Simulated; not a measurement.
**ZrSc (P-6m2): scan of the energy under strain from a Python script**

Aim: a scan of the energy under strain, for ZrSc (P-6m2), run from a script.

All numbers are computed with an electronic-structure code through its Python package. Level of theory: DFT LDA, plane waves, PAW.

### Step 1. The structure

The structure is hexagonal, space group P-6m2 (No. 187). Conventional cell: a = 3.283 Å, b = 3.283 Å, c = 5.155 Å, α = 90.00°, β = 90.00°, γ = 120.00°. Zr (site symmetry -6m2) has 6 Sc at 3.20 Å and 6 Zr at 3.28 Å as nearest neighbours. Sc (site symmetry -6m2) has 6 Zr at 3.20 Å and 6 Sc at 3.28 Å as nearest neighbours.

No structure file is read: the coordinates are typed or built in the script.

### Step 2. The code

Input file run_strain.py:

```python
# -*- coding: utf-8 -*-
"""Energy of ZrSc under shear strain, ions carried with the cell."""

import dft as az
import numpy as np
from tabulate import tabulate

VECTORS = np.array([
    [3.282846, 0.0, 0.0],
    [-1.641423, 2.843028, 0.0],
    [0.0, 0.0, 5.155005],
])
SITES = [
    ("Zr", [2 / 3, 1 / 3, 0.0]),
    ("Sc", [0.0, 0.0, 0.5]),
]


def on_lattice(cell):
    crystal = az.Crystal(lattice=az.Lattice.of(cell))
    for symbol, position in SITES:
        crystal = crystal.atom(symbol, position)
    return crystal

# clamped ions: the fractional positions stay as typed
values = np.linspace(-0.02, 0.02, 7)
energies = []
for d in values:
    strain = np.array([[0, d / 2, 0], [d / 2, 0, 0], [0, 0, 0]])
    cell = VECTORS @ (np.eye(3) + strain)
    calc = (
        on_lattice(cell).calculation()
        .functional("lda")
        .basis(420, density_ratio=6)  # cutoff of the orbital basis
        .occupations("fermi_dirac", width=0.2)  # smearing steadies the SCF of a metal
        .mixing("broyden")
        .scf(extra_bands=4)
        .kpoints(12, 12, 7)
    )
    r = calc.run(threads=1).report
    energies.append(r["free_energy_ev"] / len(SITES))
    print(f"d = {d:+.4f}  F = {energies[-1]:.5f} eV/atom")
energies = np.array(energies)

print(tabulate(zip(values, 1000 * (energies - energies.min())), headers=["strain", "dE (meV/atom)"], floatfmt=".3f"))
curvature = 2 * np.polyfit(values, energies, 3)[1]
volume = abs(np.linalg.det(VECTORS)) / len(SITES)
print(f"d2E/dd2 over the volume: {curvature / volume * 160.21766:.1f} GPa")
```

### Step 3. Launch

Launch:

```sh
$ python run_strain.py
```

Output:

```text
d = -0.0200  F = -3083.29084 eV/atom
d = -0.0133  F = -3083.29144 eV/atom
d = -0.0067  F = -3083.29180 eV/atom
d = +0.0000  F = -3083.29192 eV/atom
d = +0.0067  F = -3083.29180 eV/atom
d = +0.0133  F = -3083.29144 eV/atom
d = +0.0200  F = -3083.29084 eV/atom
  strain    dE (meV/atom)
--------  ---------------
  -0.020            1.075
  -0.013            0.478
  -0.007            0.120
   0.000            0.000
   0.007            0.120
   0.013            0.478
   0.020            1.075
d2E/dd2 over the volume: 35.8 GPa
```

It took 3.9 min on 1 thread of Arm Neoverse N1, shared host; peak memory 0.6 GiB.

### Step 4. What each run gave

The 7 runs, in the order started:

```tsv
run	strain	energy from run 4 (meV/atom)	SCF cycles	CPU time (s)
1	-0.020	1.07	6	38
2	-0.013	0.48	6	37
3	-0.007	0.12	6	37
4	0.000	0.00	6	9.4
5	0.007	0.12	6	36
6	0.013	0.48	6	37
7	0.020	1.07	6	38
```

Energies are free energies F = E - TS of the smeared occupations. 

### Step 5. Results

```
            quantity          value
       runs compared              7
     range of energy  1.07 meV/atom
lowest point, strain          0.000
```

In words: Against the unstrained cell the energy per atom changes by +1.07 meV at one end of the scan and +1.07 meV at the other, and its second derivative over the volume is 35.8 GPa. Caveats:
- No spin polarisation was allowed.
- A Fermi-Dirac width this large means warm electrons, whose thermal share enters the free energy.
- The curvature belongs to this strain pattern and to the cell's stress; it equals a single elastic constant only for simple patterns.
- In a metal a curvature from energy changes of a few meV or less hangs on mesh and smearing, in size and even in sign.
- The structure comes from a database of computed cells and needn't be a stable or known phase.
- The ions keep their fractional positions (clamped ions).
